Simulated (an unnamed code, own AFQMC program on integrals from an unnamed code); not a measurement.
**NbSiH₃ (singlet): AFQMC on the coupled-cluster ladder at distance Si2–H3 = 1.505 Å, def2-SVP**

Aim: compute NbSiH₃ (singlet) with auxiliary-field quantum Monte Carlo on the same integrals as coupled cluster, and set the energies side by side.

The runs use the unnamed code, Gaussian basis, and an in-house AFQMC program on its integrals; all values are calculated; def2-SVP, frozen cores.

Plan: PBE (unrestricted); CCSD(T) on RHF; r2SCAN (unrestricted); CCSDT(Q) on RHF; PBE0 (unrestricted); B3LYP (unrestricted); wB97M-V (unrestricted); B2PLYP (unrestricted); Phaseless AFQMC, CISD trial on RHF; Phaseless AFQMC, single-determinant trial on RHF; Free-projection AFQMC, CISD trial on RHF; UHF; CCSD(T) on UHF; CCSDT(Q) on UHF; Phaseless AFQMC, CISD trial on UHF; Phaseless AFQMC, single-determinant trial on UHF.

5 further runs of the same task are left out: 3 for a known fault of the program, 2 that didn't finish.

### 1 What is computed

The geometry derives from a PBE0/def2-TZVP stationary point (not a proven minimum). One bond is set to the value named and the two fragments are kept rigid. No spin-orbit coupling is included. Elements past krypton take def2 core potentials.

5 atoms, charge 0, spin multiplicity 1.

Atoms are counted from 1 here; the program's logs count them from 0.

Bond lengths: Nb1–Si2 2.308 Å, Nb1–H4 1.866 Å, Si2–H3 1.505 Å, Si2–H4 1.679 Å, Si2–H5 1.505 Å. Angles: Si2–Nb1–H4 45.9°, Nb1–Si2–H3 128.2°, Nb1–Si2–H4 53.0°, Nb1–Si2–H5 128.2°, H3–Si2–H4 107.1°, H3–Si2–H5 102.4°, H4–Si2–H5 107.1°, Nb1–H4–Si2 81.0°.

### 2 PBE (unrestricted)

Input file in.yaml:

```yaml
crystal:
  periodic: [false, false, false]
  atoms:
    - {symbol: Nb, position_ang: [0.000229, 0.000000, 0.585940]}
    - {symbol: Si, position_ang: [-0.053026, 0.000000, -1.721062]}
    - {symbol: H, position_ang: [0.072734, 1.172846, -2.655088]}
    - {symbol: H, position_ang: [1.310941, 0.000000, -0.742448]}
    - {symbol: H, position_ang: [0.072734, -1.172846, -2.655088]}
basis:
  gaussian: {orbitals: def2-SVP}
magnetization: {spin_polarized: true, initial_magnetization: 0}
hamiltonian: {xc: {name: PBE}}
output: {orbitals: {seedname: orbitals}}
```

On the command line:

```
$ dft run in.yaml --threads 1 --pin off --events-out ev --progress --plain --max-ram 5120MiB --backend cpu
```

The log of the run:

```text
Functional definition: PBE
  name "PBE"
  cite "Perdew, Burke & Ernzerhof, Phys. Rev. Lett. 77, 3865 (1996) doi:10.1103/PhysRevLett.77.3865"
  parent pbe
  parameter kappa = 0.804
  parameter beta = 0.06672455060314922
  exchange = pbe_x(kappa = kappa, mu = beta*pi^2/3)
  correlation = pbe_c(beta = beta)
647 factors; their error is unknown
mean field evaluation 1: about -9460.4341 eV, gradient 2.5e1 eV
mean field evaluation 2: about -9427.3849 eV, gradient 6.1e1 eV
mean field evaluation 4: about -9463.5163 eV, gradient 1.5e1 eV
mean field evaluation 8: about -9465.0351 eV, gradient 2.3e0 eV
mean field evaluation 16: about -9465.1063 eV, gradient 1.2e-1 eV
mean field evaluation 32: about -9465.8288 eV, gradient 1.3e-5 eV
mean field evaluation 64: about -9465.5680 eV, gradient 1.2e0 eV
mean field evaluation 96: about -9465.6860 eV, gradient 1.1e-5 eV
mean field evaluation 128: about -9465.7240 eV, gradient 1.5e-6 eV
mean field evaluation 160: about -9465.4627 eV, gradient 3.4e-4 eV
mean field -9465.82881843 eV, -347.8627929080 hartree, gradient 5.1e-6 eV, S^2 1.665811; 0 other end points of the search recorded, 0 dependent functions left out
reference -9465.82886087 eV, -347.8627944676 hartree; 15, 15 occupied and 49, 49 virtual orbitals, 647 factors
Total energy: -9465.82886087 eV, -347.8627944676 hartree
```

Wall time 19 s (1 thread of AMD EPYC 7R13 (Zen 3), shared host); peak memory 1.6 GiB.

From the report: ⟨S²⟩ of the determinant 1.666 (pure singlet: 0.00). The determinant is far from a pure spin state, so its energy mixes those of several spin states (harmless only where they are near-degenerate, as at dissociation).

### 3 CCSD(T) on RHF

Changes to in.yaml since step 2:

```diff
@@ -10,4 +10,3 @@
   gaussian: {orbitals: def2-SVP}
-magnetization: {spin_polarized: true, initial_magnetization: 0}
-hamiltonian: {xc: {name: PBE}}
-output: {orbitals: {seedname: orbitals}}
+magnetization: {spin_polarized: false}
+correlation: {method: ccsd_t, electrons: outside_noble_gas, hamiltonian_folder: ham}
```

On the command line:

```
$ dft run in.yaml --threads 1 --pin off --events-out ev --progress --plain --max-ram 15360MiB --backend cuda --devices 0, --max-vram 18GiB
```

The log of the run, shortened:

```text
Functional definition: HF
  name "HF"
  cite "Fock, Z. Phys. 61, 126 (1930) doi:10.1007/BF01340294"
  parent pbe
[...]
651 factors; integrals over basis functions are off by at most 1.2e-3 eV
[...]
mean field -9436.01221315 eV, -346.7670528743 hartree, gradient 8.7e-6 eV, S^2 0.000000; 19 other end points of the search recorded, 0 dependent functions left out; unrestricted orbitals would lower it
[...]
determinant -9436.01221315 eV, -346.7670528743 hartree, with singles and doubles -9442.86225318 eV, -347.0187872024 hartree
determinant -9435.60228941 eV, -346.7519884549 hartree, with singles and doubles -9442.32559741 eV, -346.9990654666 hartree
determinant -9435.40572631 eV, -346.7447648942 hartree, with singles and doubles -9442.07164250 eV, -346.9897327958 hartree
[...]
determinant -9432.97201097 eV, -346.6553275052 hartree, with singles and doubles -9440.41300034 eV, -346.9287788206 hartree
determinant -9436.01221315 eV, -346.7670528743 hartree, with singles and doubles -9442.91097732 eV, -347.0205777816 hartree
determinant -9435.60228941 eV, -346.7519884549 hartree, with singles and doubles -9442.36680576 eV, -347.0005798457 hartree
[...]
unrestricted determinant -9437.14067012 eV, -346.8085229033 hartree, S^2 1.7855
9 core orbitals not correlated: weight in the atoms' cores, before any rotation towards them, 0.998 or more for the frozen orbitals, at most 0.001 for the correlated occupied ones
reference -9436.01221315 eV, -346.7670528743 hartree; 6, 6 occupied and 49, 49 virtual orbitals, 651 factors
second order -5.78431163 eV of doubles, -0.00000000 eV of singles
cycle   1  -6.89876406 eV  change    1.1e-7 eV  update   5.4e-6
perturbative correction -0.39435518 eV, -0.0144922854 hartree
Total energy: -9443.30533238 eV, -347.0350700628 hartree
```

Run time: 42 s. Hardware: 1 × NVIDIA H100 80GB HBM3 with 1 thread of AMD EPYC 7R13 (Zen 3), shared host; peak host memory 1.6 GiB.

From the report: correlation -7.2931 eV; T1 0.079; largest double amplitude 0.13.

This run also writes the integrals to the folder ham.

### 4 r2SCAN (unrestricted)

Changes to in.yaml since step 3:

```diff
@@ -10,3 +10,3 @@
   gaussian: {orbitals: def2-SVP}
-magnetization: {spin_polarized: false}
-correlation: {method: ccsd_t, electrons: outside_noble_gas, hamiltonian_folder: ham}
+magnetization: {spin_polarized: true, initial_magnetization: 0}
+hamiltonian: {xc: {name: r2SCAN}}
```

On the command line:

```
$ dft run in.yaml --threads 1 --pin off --events-out ev --progress --plain --max-ram 5120MiB --backend cpu
```

The log of the run, shortened:

```text
Functional definition: r2SCAN
  name "r2SCAN"
  cite "Furness, Kaplan, Ning, Perdew & Sun, J. Phys. Chem. Lett. 11, 8208 (2020) doi:10.1021/acs.jpclett.0c02405"
  cite "Furness, Kaplan, Ning, Perdew & Sun, J. Phys. Chem. Lett. 11, 9248 (2020) doi:10.1021/acs.jpclett.0c03077"
  parent r2scan
[...]
647 factors; their error is unknown
[...]
mean field -9469.60600581 eV, -348.0016019841 hartree, gradient 8.4e-6 eV, S^2 1.783636; 24 other end points of the search recorded, 0 dependent functions left out
reference -9469.60602962 eV, -348.0016028589 hartree; 15, 15 occupied and 49, 49 virtual orbitals, 647 factors
Total energy: -9469.60602962 eV, -348.0016028589 hartree
```

It took 70 s on 1 thread of AMD EPYC 7R13 (Zen 3), shared host; peak memory 1.6 GiB.

From the report: ⟨S²⟩ of the determinant 1.784 (pure singlet: 0.00). The determinant is far from a pure spin state, so its energy mixes those of several spin states (harmless only where they are near-degenerate, as at dissociation).

### 5 CCSDT(Q) on RHF

Changes to in.yaml since step 4:

```diff
@@ -10,3 +10,3 @@
   gaussian: {orbitals: def2-SVP}
-magnetization: {spin_polarized: true, initial_magnetization: 0}
-hamiltonian: {xc: {name: r2SCAN}}
+magnetization: {spin_polarized: false}
+correlation: {method: ccsdt_q, electrons: outside_noble_gas}
```

On the command line:

```
$ dft run in.yaml --threads 1 --pin off --events-out ev --progress --plain --max-ram 15360MiB --backend cuda --devices 0, --max-vram 18GiB
```

The log of the run, shortened:

```text
Functional definition: HF
  name "HF"
  cite "Fock, Z. Phys. 61, 126 (1930) doi:10.1007/BF01340294"
  parent pbe
[...]
1116 factors; integrals over basis functions are off by at most 2.3e-7 eV
[...]
mean field -9436.01224498 eV, -346.7670540440 hartree, gradient 8.4e-6 eV, S^2 0.000000; 19 other end points of the search recorded, 0 dependent functions left out; unrestricted orbitals would lower it
determinant -9436.01224498 eV, -346.7670540440 hartree, with singles and doubles -9442.86226926 eV, -347.0187877935 hartree
determinant -9435.60231539 eV, -346.7519894095 hartree, with singles and doubles -9442.32561516 eV, -346.9990661191 hartree
determinant -9435.40575444 eV, -346.7447659280 hartree, with singles and doubles -9442.07166220 eV, -346.9897335197 hartree
determinant -9434.95769763 eV, -346.7283001441 hartree, with singles and doubles -9441.65074651 eV, -346.9742651533 hartree
[...]
determinant -9432.97204148 eV, -346.6553286263 hartree, with singles and doubles -9440.41302083 eV, -346.9287795737 hartree
determinant -9436.01224498 eV, -346.7670540440 hartree, with singles and doubles -9442.91099310 eV, -347.0205783615 hartree
determinant -9435.60231539 eV, -346.7519894095 hartree, with singles and doubles -9442.36682439 eV, -347.0005805302 hartree
[...]
unrestricted determinant -9437.14070271 eV, -346.8085241010 hartree, S^2 1.7855
9 core orbitals not correlated: weight in the atoms' cores, before any rotation towards them, 0.998 or more for the frozen orbitals, at most 0.001 for the correlated occupied ones
reference -9436.01224498 eV, -346.7670540440 hartree; 6, 6 occupied and 49, 49 virtual orbitals, 1116 factors
second order -5.78432980 eV of doubles, -0.00000000 eV of singles
cycle   1  -6.32452019 eV  change   -5.4e-1 eV  update   1.3e-1
[...]
cycle  51  -7.38648123 eV  change   -5.3e-7 eV  update   5.4e-7
perturbative correction -0.07209446 eV, -0.0026494227 hartree
Total energy: -9443.47082066 eV, -347.0411516450 hartree
```

Wall time 53 s (1 × NVIDIA H100 80GB HBM3 with 1 thread of AMD EPYC 7R13 (Zen 3), shared host); peak host memory 1.6 GiB.

From the report: correlation -7.4586 eV; T1 0.097; largest double amplitude 0.22.

### 6 PBE0 (unrestricted)

Changes to in.yaml since step 5:

```diff
@@ -10,3 +10,4 @@
   gaussian: {orbitals: def2-SVP}
-magnetization: {spin_polarized: false}
-correlation: {method: ccsdt_q, electrons: outside_noble_gas}
+magnetization: {spin_polarized: true, initial_magnetization: 0}
+hamiltonian: {xc: {name: PBE0}}
+output: {orbitals: {seedname: orbitals}}
```

On the command line:

```
$ dft run in.yaml --threads 1 --pin off --events-out ev --progress --plain --max-ram 5120MiB --backend cpu
```

The log of the run, shortened:

```text
Functional definition: PBE0
  name "PBE0"
  cite "Adamo & Barone, J. Chem. Phys. 110, 6158 (1999) doi:10.1063/1.478522"
  cite "Perdew, Burke & Ernzerhof, Phys. Rev. Lett. 77, 3865 (1996) doi:10.1103/PhysRevLett.77.3865"
  parent pbe
[...]
651 factors; integrals over basis functions are off by at most 1.2e-3 eV
[...]
mean field -9465.82759162 eV, -347.8627478236 hartree, gradient 6.4e-6 eV, S^2 1.686855; 12 other end points of the search recorded, 0 dependent functions left out
reference -9465.82762324 eV, -347.8627489857 hartree; 15, 15 occupied and 49, 49 virtual orbitals, 651 factors
Total energy: -9465.82762324 eV, -347.8627489857 hartree
```

It took 20 s on 1 thread of AMD EPYC 7R13 (Zen 3), shared host; peak memory 1.6 GiB.

From the report: ⟨S²⟩ of the determinant 1.687 (pure singlet: 0.00). The determinant is far from a pure spin state, so its energy mixes those of several spin states (harmless only where they are near-degenerate, as at dissociation).

### 7 B3LYP (unrestricted)

Changes to in.yaml since step 6:

```diff
@@ -11,3 +11,2 @@
 magnetization: {spin_polarized: true, initial_magnetization: 0}
-hamiltonian: {xc: {name: PBE0}}
-output: {orbitals: {seedname: orbitals}}
+hamiltonian: {xc: {name: B3LYP}}
```

The command is unchanged.

The log of the run, shortened:

```text
Functional definition: B3LYP
  name "B3LYP"
  cite "Stephens, Devlin, Chabalowski & Frisch, J. Phys. Chem. 98, 11623 (1994) doi:10.1021/j100096a001"
  cite "Becke, Phys. Rev. A 38, 3098 (1988) doi:10.1103/PhysRevA.38.3098"
  cite "Lee, Yang & Parr, Phys. Rev. B 37, 785 (1988) doi:10.1103/PhysRevB.37.785"
  cite "Vosko, Wilk & Nusair, Can. J. Phys. 58, 1200 (1980) doi:10.1139/p80-159"
[...]
651 factors; integrals over basis functions are off by at most 1.2e-3 eV
[...]
mean field -9470.68484993 eV, -348.0412487740 hartree, gradient 6.0e-6 eV, S^2 1.614518; 17 other end points of the search recorded, 0 dependent functions left out
reference -9470.68507944 eV, -348.0412572085 hartree; 15, 15 occupied and 49, 49 virtual orbitals, 651 factors
Total energy: -9470.68507944 eV, -348.0412572085 hartree
```

Run time: 33 s. Hardware: 1 thread of AMD EPYC 7R13 (Zen 3), shared host; peak memory 1.6 GiB.

From the report: ⟨S²⟩ of the determinant 1.615 (pure singlet: 0.00). The determinant is far from a pure spin state, so its energy mixes those of several spin states (harmless only where they are near-degenerate, as at dissociation).

### 8 wB97M-V (unrestricted)

Changes to in.yaml since step 7:

```diff
@@ -11,2 +11,3 @@
 magnetization: {spin_polarized: true, initial_magnetization: 0}
-hamiltonian: {xc: {name: B3LYP}}
+hamiltonian: {xc: {name: wB97M-V}}
+output: {orbitals: {seedname: orbitals}}
```

Launched as before.

The log of the run, shortened:

```text
Functional definition: wB97M-V
  name "wB97M-V"
  cite "Mardirossian & Head-Gordon, J. Chem. Phys. 144, 214110 (2016) doi:10.1063/1.4952647"
  cite "Becke, J. Chem. Phys. 107, 8554 (1997) doi:10.1063/1.475007"
  cite "Vydrov & Van Voorhis, J. Chem. Phys. 133, 244103 (2010) doi:10.1063/1.3521275"
  # Of w^i u^j: cxij and so on, Table III.
[...]
  gx(w, u) = 1 - cx + cx01*u + cx10*w
  gss(w, u) = css00 + css04*u^4 + css10*w + css20*w^2 + css43*w^4*u^3
  gos(w, u) = cos00 + cos10*w + (cos20 + cos21*u)*w^2 + (cos60 + cos61*u)*w^6
[...]
      + integral(e_c_pw_mod_opposite_spin*gos(b97_w_opposite, b97_u_opposite)) + vv10(b, c)
651 factors; integrals over basis functions are off by at most 1.2e-3 eV
217 factors; integrals over basis functions are off by at most 1.6e-5 eV
[...]
mean field -9465.98128085 eV, -347.8683957986 hartree, gradient 6.0e-6 eV, S^2 1.378916; 12 other end points of the search recorded, 0 dependent functions left out
reference -9465.98132905 eV, -347.8683975700 hartree; 15, 15 occupied and 49, 49 virtual orbitals, 651 factors
Total energy: -9465.98132905 eV, -347.8683975700 hartree
```

Run time: 72 s. Hardware: 1 thread of AMD EPYC 7R13 (Zen 3), shared host; peak memory 1.6 GiB.

From the report: ⟨S²⟩ of the determinant 1.379 (pure singlet: 0.00). The determinant is far from a pure spin state, so its energy mixes those of several spin states (harmless only where they are near-degenerate, as at dissociation).

### 9 B2PLYP (unrestricted)

Changes to in.yaml since step 8:

```diff
@@ -11,3 +11,3 @@
 magnetization: {spin_polarized: true, initial_magnetization: 0}
-hamiltonian: {xc: {name: wB97M-V}}
-output: {orbitals: {seedname: orbitals}}
+hamiltonian: {xc: {name: B2PLYP}}
+correlation: {electrons: outside_noble_gas}
```

Same command.

The log of the run, shortened:

```text
Functional definition: B2PLYP
  name "B2PLYP"
  cite "Grimme, J. Chem. Phys. 124, 034108 (2006) doi:10.1063/1.2148954"
  cite "Becke, Phys. Rev. A 38, 3098 (1988) doi:10.1103/PhysRevA.38.3098"
  cite "Lee, Yang & Parr, Phys. Rev. B 37, 785 (1988) doi:10.1103/PhysRevB.37.785"
[...]
651 factors; integrals over basis functions are off by at most 1.2e-3 eV
[...]
mean field -9458.94294045 eV, -347.6097415599 hartree, gradient 2.6e-7 eV, S^2 1.676158; 14 other end points of the search recorded, 0 dependent functions left out
9 core orbitals not correlated: weight in the atoms' cores, before any rotation towards them, 0.999 or more for the frozen orbitals, at most 0.001 for the correlated occupied ones
reference -9458.94308478 eV, -347.6097468639 hartree; 6, 6 occupied and 49, 49 virtual orbitals, 651 factors
second order -7.06409347 eV of doubles, -0.00000000 eV of singles
Total energy: -9460.85039002 eV, -347.6798390385 hartree
```

It took 28 s on 1 thread of AMD EPYC 7R13 (Zen 3), shared host; peak memory 1.6 GiB.

From the report: ⟨S²⟩ of the determinant 1.676 (pure singlet: 0.00). The determinant is far from a pure spin state, so its energy mixes those of several spin states (harmless only where they are near-degenerate, as at dissociation).

### 10 Phaseless AFQMC, CISD trial on RHF

It reads the integrals that the CCSD(T) run on this determinant wrote.

On the command line:

```
$ afqmc ham --method phaseless --trial cisd --walkers 4000 --populations 20 --least-time 60 --time-step 0.005 --steps-per-block 50 --equilibration-blocks 40 --max-blocks 4000 --target-error 0.00021 --factor-cut 1e-05 --seed 5727 --release-times 0.24,0.6,1.2,2,3,4.2 --release-step 0.04 --release-every 3 --taylor-order 6
```

The log of the run:

```text
orbitals 55  electrons 6 6  factors 472 of 651
reference energy -346.76705287 Eh
CCSD correlation -0.25352474 Eh in 27 cycles, weight of the determinant in the CISD state 0.7063
energy of the start -347.020581 Eh
 block  time / (1/Eh)  mean weight  energy / Eh
     1     0.250  0.9997  -347.015593
     2     0.500  1.0000  -347.016522
     3     0.750  0.9999  -347.019099
     4     1.000  1.0001  -347.021560
     5     1.250  0.9999  -347.023649
     6     1.500  0.9999  -347.025461
     7     1.750  1.0001  -347.027665
     8     2.000  1.0000  -347.028500
     9     2.250  1.0002  -347.028609
    10     2.500  0.9999  -347.029755
    13     3.250  0.9999  -347.031222
    17     4.250  1.0002  -347.030741
    21     5.250  0.9999  -347.033453
    25     6.250  0.9997  -347.034000
    29     7.250  0.9997  -347.035823
    33     8.250  0.9999  -347.035393
    37     9.250  0.9998  -347.036166
    41    10.250  0.9999  -347.034880
    45    11.250  0.9997  -347.037569
    49    12.250  1.0000  -347.037632
    53    13.250  1.0001  -347.037589
    57    14.250  1.0000  -347.037635
    61    15.250  1.0000  -347.038213
    65    16.250  1.0000  -347.037138
    69    17.250  0.9998  -347.037262
    73    18.250  1.0002  -347.036477
    77    19.250  1.0000  -347.036186
    81    20.250  1.0003  -347.036466
    85    21.250  0.9999  -347.037543
    89    22.250  0.9992  -347.037581
    93    23.250  0.9998  -347.035453
    97    24.250  1.0001  -347.036908
   101    25.250  0.9998  -347.035514
   105    26.250  1.0001  -347.036124
   109    27.250  1.0000  -347.035874
   113    28.250  0.9996  -347.038565
   117    29.250  1.0003  -347.036519
   121    30.250  1.0001  -347.036874
   125    31.250  1.0001  -347.036520
   129    32.250  1.0001  -347.040523
   133    33.250  0.9999  -347.037489
   137    34.250  0.9998  -347.038584
   141    35.250  0.9999  -347.036209
   145    36.250  0.9998  -347.038583
   149    37.250  0.9998  -347.035997
   153    38.250  1.0000  -347.036158
   157    39.250  0.9999  -347.036687
   161    40.250  1.0003  -347.038538
   165    41.250  1.0001  -347.036712
   169    42.250  1.0000  -347.036085
error from the spread of 20 populations
released: time / (1/Eh)  energy / Eh  error  mean overlap
  0.24  -347.037728  0.000306  0.9983
  0.60  -347.038050  0.000245  0.9966
  1.20  -347.038504  0.000320  0.9983
  2.00  -347.038901  0.000359  1.0058
  3.00  -347.038891  0.000708  1.0151
  4.20  -347.039323  0.001063  1.0290
energy -347.036987 +/- 0.000271 Eh
```

Energy -9443.3575 ± 0.0074 eV. Caveats: constraint bias not in the error.

### 11 Phaseless AFQMC, single-determinant trial on RHF

It reads the integrals that the CCSD(T) run on this determinant wrote.

On the command line:

```
$ afqmc ham --method phaseless --trial hf --walkers 4000 --populations 20 --least-time 40 --time-step 0.005 --steps-per-block 20 --equilibration-blocks 160 --max-blocks 4000 --target-error 0.0010500000000000002 --factor-cut 1e-05 --seed 3649 --taylor-order 6
```

The log of the run:

```text
orbitals 55  electrons 6 6  factors 472 of 651
reference energy -346.76705287 Eh
CCSD correlation -0.25352474 Eh in 27 cycles, weight of the determinant in the CISD state 0.7063
energy of the start -346.767053 Eh
 block  time / (1/Eh)  mean weight  energy / Eh
     1     0.100  1.0007  -346.807904
     2     0.200  1.0012  -346.840988
     3     0.300  1.0011  -346.867164
     4     0.400  1.0015  -346.888500
     5     0.500  1.0010  -346.906218
     6     0.600  1.0010  -346.920872
     7     0.700  1.0009  -346.933238
     8     0.800  1.0008  -346.941625
     9     0.900  1.0005  -346.952140
    10     1.000  1.0006  -346.961916
    13     1.300  1.0001  -346.976503
    19     1.900  1.0003  -346.996289
    25     2.500  1.0000  -347.010127
    31     3.100  1.0000  -347.013767
    37     3.700  1.0000  -347.016833
    43     4.300  0.9998  -347.020681
    49     4.900  0.9999  -347.024114
    55     5.500  0.9998  -347.021052
    61     6.100  1.0002  -347.020904
    67     6.700  0.9998  -347.027796
    73     7.300  1.0001  -347.032500
    79     7.900  0.9999  -347.032019
    85     8.500  1.0002  -347.031831
    91     9.100  1.0001  -347.036620
    97     9.700  1.0002  -347.033595
   103    10.300  0.9996  -347.032613
   109    10.900  0.9998  -347.031723
   115    11.500  1.0000  -347.033732
   121    12.100  0.9999  -347.037163
   127    12.700  0.9999  -347.036792
   133    13.300  1.0001  -347.035959
   139    13.900  1.0000  -347.038675
   145    14.500  1.0001  -347.032519
   151    15.100  1.0000  -347.037353
   157    15.700  0.9999  -347.039408
   163    16.300  1.0001  -347.043261
   169    16.900  1.0001  -347.038356
   175    17.500  0.9996  -347.040687
   181    18.100  1.0000  -347.040870
   187    18.700  1.0002  -347.036321
   193    19.300  1.0002  -347.040622
   199    19.900  1.0003  -347.037196
   205    20.500  1.0000  -347.040870
   211    21.100  1.0002  -347.042292
   217    21.700  0.9997  -347.038082
   223    22.300  0.9997  -347.043504
   229    22.900  1.0001  -347.039268
   235    23.500  1.0002  -347.038460
error from the spread of 20 populations
energy -347.039548 +/- 0.001036 Eh
```

Energy -9443.4272 ± 0.0282 eV. Caveats: constraint bias not in the error.

(Part 1 of 2 ends here.)
